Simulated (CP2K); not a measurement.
# TiO (P-6m2) in CP2K: reference runs, part 2 of 2

CP2K 2026.2.

### 3 Single point, PBE (atoms moved at random, drawn with an rms of 0.05 Å)

tio_scf.inp

```
&GLOBAL
  PROJECT tio_scf
  RUN_TYPE ENERGY_FORCE
  PRINT_LEVEL LOW
&END GLOBAL
&FORCE_EVAL
  METHOD QS
  STRESS_TENSOR ANALYTICAL
  &DFT
    BASIS_SET_FILE_NAME BASIS_MOLOPT_UZH
    POTENTIAL_FILE_NAME POTENTIAL_UZH
    &MGRID
      CUTOFF 600
      REL_CUTOFF 60
      NGRIDS 5
    &END MGRID
    &QS
      METHOD GPW
      EPS_DEFAULT 1.0E-10
    &END QS
    &KPOINTS
      SCHEME MONKHORST-PACK 10 10 8
      GAMMA_CENTERED T
      SYMMETRY T
      SYMMETRY_BACKEND SPGLIB
    &END KPOINTS
    &SCF
      SCF_GUESS ATOMIC
      EPS_SCF 1.0E-6
      MAX_SCF 100
      ADDED_MOS 13
      CHOLESKY OFF
      EPS_EIGVAL 1.0E-7
      &DIAGONALIZATION ON
        ALGORITHM STANDARD
      &END DIAGONALIZATION
      &MIXING ON
        METHOD BROYDEN_MIXING
        ALPHA 0.4
        BETA 1.5
        NBUFFER 8
      &END MIXING
      &SMEAR ON
        METHOD FERMI_DIRAC
        ELECTRONIC_TEMPERATURE [K] 580.226
      &END SMEAR
    &END SCF
    &XC
      &XC_FUNCTIONAL
        &GGA_X_PBE
        &END GGA_X_PBE
        &GGA_C_PBE
        &END GGA_C_PBE
      &END XC_FUNCTIONAL
    &END XC
    &PRINT
      &KPOINTS ON
      &END KPOINTS
      &MULLIKEN ON
      &END MULLIKEN
      &MO ON
        ENERGIES T
        OCCUPATION_NUMBERS T
        &EACH
          QS_SCF 0
        &END EACH
        ADD_LAST NUMERIC
      &END MO
      &LOWDIN ON
      &END LOWDIN
      &HIRSHFELD ON
        SHAPE_FUNCTION DENSITY
      &END HIRSHFELD
    &END PRINT
  &END DFT
  &SUBSYS
    &CELL
      A 3.0310000000 0.0000000000 0.0000000000
      B -1.5155000000 2.6249229989 0.0000000000
      C 0.0000000000 0.0000000000 3.2377000000
      PERIODIC XYZ
    &END CELL
    &COORD
      Ti  1.4976792355 0.9270571801 -0.0246874625
      O   0.0124543790 -0.0103631960 1.6177427066
    &END COORD
    &KIND Ti
      BASIS_SET TZVP-MOLOPT-PBE-GTH-q12
      POTENTIAL GTH-PBE-q12
    &END KIND
    &KIND O
      BASIS_SET TZVP-MOLOPT-PBE-GTH-q6
      POTENTIAL GTH-PBE-q6
    &END KIND
    &PRINT
      &ATOMIC_COORDINATES ON
      &END ATOMIC_COORDINATES
      &CELL ON
      &END CELL
    &END PRINT
  &END SUBSYS
  &PRINT
    &FORCES ON
    &END FORCES
    &STRESS_TENSOR ON
    &END STRESS_TENSOR
  &END PRINT
&END FORCE_EVAL
```

Potentials or basis: POTENTIAL_UZH Ti GTH-PBE-q12, O GTH-PBE-q6; TZVP-MOLOPT-PBE-GTH basis.

On the command line:

```sh
$ OMP_NUM_THREADS=1 cp2k.psmp -i tio_scf.inp -o tio_scf.out
```

tio_scf.out:

```text

 CP2K| version string:                                       CP2K version 2026.2
 CP2K| Input file name                                               tio_scf.inp

 GLOBAL| Force Environment number                                              1
 GLOBAL| Basis set file name                                    BASIS_MOLOPT_UZH
 GLOBAL| Potential file name                                       POTENTIAL_UZH
 GLOBAL| MM Potential file name                                     MM_POTENTIAL
 GLOBAL| Coordinate file name                                      __STD_INPUT__
 GLOBAL| Method name                                                        CP2K
 GLOBAL| Project name                                                    tio_scf
 GLOBAL| Run type                                                   ENERGY_FORCE
 GLOBAL| FFT library                                                       FFTW3
[... 8 lines left out ...]
 GLOBAL| CPU model name                                                  UNKNOWN

 CELL| Volume [angstrom^3]:                                            25.759600
 CELL| Vector a [angstrom]:       3.031     0.000     0.000   |a| =     3.031000
 CELL| Vector b [angstrom]:      -1.516     2.625     0.000   |b| =     3.031000
 CELL| Vector c [angstrom]:       0.000     0.000     3.238   |c| =     3.237700
 CELL| Angle (b,c), alpha [degree]:                                    90.000000
 CELL| Angle (a,c), beta  [degree]:                                    90.000000
 CELL| Angle (a,b), gamma [degree]:                                   120.000000
 CELL| Numerically orthorhombic:                                              NO
 CELL| Periodicity                                                           XYZ

 CELL_REF| Volume [angstrom^3]:                                        25.759600
 CELL_REF| Vector a [angstrom     3.031     0.000     0.000   |a| =     3.031000
 CELL_REF| Vector b [angstrom    -1.516     2.625     0.000   |b| =     3.031000
 CELL_REF| Vector c [angstrom     0.000     0.000     3.238   |c| =     3.237700
 CELL_REF| Angle (b,c), alpha [degree]:                                90.000000
 CELL_REF| Angle (a,c), beta  [degree]:                                90.000000
 CELL_REF| Angle (a,b), gamma [degree]:                               120.000000
 CELL_REF| Numerically orthorhombic:                                          NO
 CELL_REF| Periodicity                                                       XYZ

[... 9 lines left out ...]

  Total number of            - Atomic kinds:                                   2
                             - Atoms:                                          2
                             - Shell sets:                                     2
[... 143 lines left out ...]
 MO|
 MO|  Index      Eigenvalue [a.u.]        Eigenvalue [eV]             Occupation
 MO|      1              -1.769798             -48.158653               2.000000
 MO|      2              -0.902685             -24.563300               2.000000
 MO|      3              -0.899902             -24.487570               2.000000
 MO|      4              -0.894508             -24.340806               2.000000
 MO|      5              -0.331680              -9.025482               2.000000
 MO|      6               0.136462               3.713333               2.000000
[... 378 lines left out ...]
 MO|     21               1.267938              34.502336               0.000000
 MO|     22               1.325471              36.067898               0.000000
 MO| Sum:                                                              17.997374
 MO| E(Fermi):            0.357551 a.u.          9.729447 eV

 [... the levels of further k-points ...]

 !-----------------------------------------------------------------------------!
                     Mulliken Population Analysis

 #  Atom  Element  Kind  Atomic population                           Net charge
       1     Ti       1         11.032414                              0.967586
       2     O        2          6.967586                             -0.967586
 # Total charge                             18.000000                 -0.000000

 !-----------------------------------------------------------------------------!

 !-----------------------------------------------------------------------------!
                           Hirshfeld Charges

  #Atom  Element  Kind  Ref Charge     Population                    Net charge
      1       Ti     1      12.000         11.765                         0.235
      2       O      2       6.000          6.235                        -0.235

  Total Charge                                                           -0.000
 !-----------------------------------------------------------------------------!

 LOWDIN POPULATION ANALYSIS

 #  Atom  Element  Kind  Atomic population                           Net charge
       1     Ti       1         12.524702                             -0.524702
       2     O        2          5.475298                              0.524702
 # Total charge                             18.000000                 -0.000000

 ENERGY| Total FORCE_EVAL ( QS ) energy [hartree]            -74.176845198587444

 FORCES| Atomic forces [hartree/bohr]
 FORCES|   Atom     x               y               z               |f|
 FORCES|      1  1.09693605E-03 -2.11454446E-03 -8.08802899E-05   2.38350762E-03
 FORCES|      2 -1.68999825E-03  2.60272677E-03  1.41244274E-04   3.10648204E-03
 FORCES| Sum    -5.93062199E-04  4.88182317E-04  6.03639836E-05
 FORCES| Total atomic force                                       7.70511880E-04

 STRESS| Analytical stress tensor [bar]
 STRESS|                        x                   y                   z
 STRESS|      x       -2.62237291912E+05  -9.00741827105E+03   5.33883334343E+02
 STRESS|      y       -9.00741827105E+03  -2.94435965716E+05  -1.32007902152E+03
 STRESS|      z        5.33883334343E+02  -1.32007902152E+03  -4.72815348256E+05
 STRESS| 1/3 Trace                                            -3.43162868628E+05
 STRESS| Determinant                                          -3.64681465600E+16

 STRESS| Eigenvectors and eigenvalues of the analytical stress tensor [bar]
 STRESS|                        1                   2                   3
 STRESS| Eigenvalues  -4.72826155653E+05  -2.96777037008E+05  -2.59885413224E+05
 STRESS|      x          -0.002223415442      0.252433132784      0.967611786770
 STRESS|      y           0.007287471765      0.967592574595     -0.252411375228
 STRESS|      z           0.999970974168     -0.006490228226      0.003990959600
```

Hardware: 1 thread of Arm Neoverse V1, shared host.

What came out:

```
Free energy            : -2018.4546 eV
Pressure               : -34.3 GPa
Largest force          : 0.160 eV/Å
Band gap on the k mesh : 0.17 eV, direct
Mulliken charges       : Ti +0.97; O -0.97 e
Hirshfeld charges      : Ti +0.23; O -0.23 e
```

Forces on the atoms (eV/Å):
```
Ti   0.056 -0.109 -0.004
O   -0.087  0.134  0.007
```

Caveat: Mulliken charges move with the basis; the cell as given lies far from equilibrium; the basis of atomic orbitals isn't converged, which shifts pressures, moduli and gaps. A k mesh can miss the band edges.
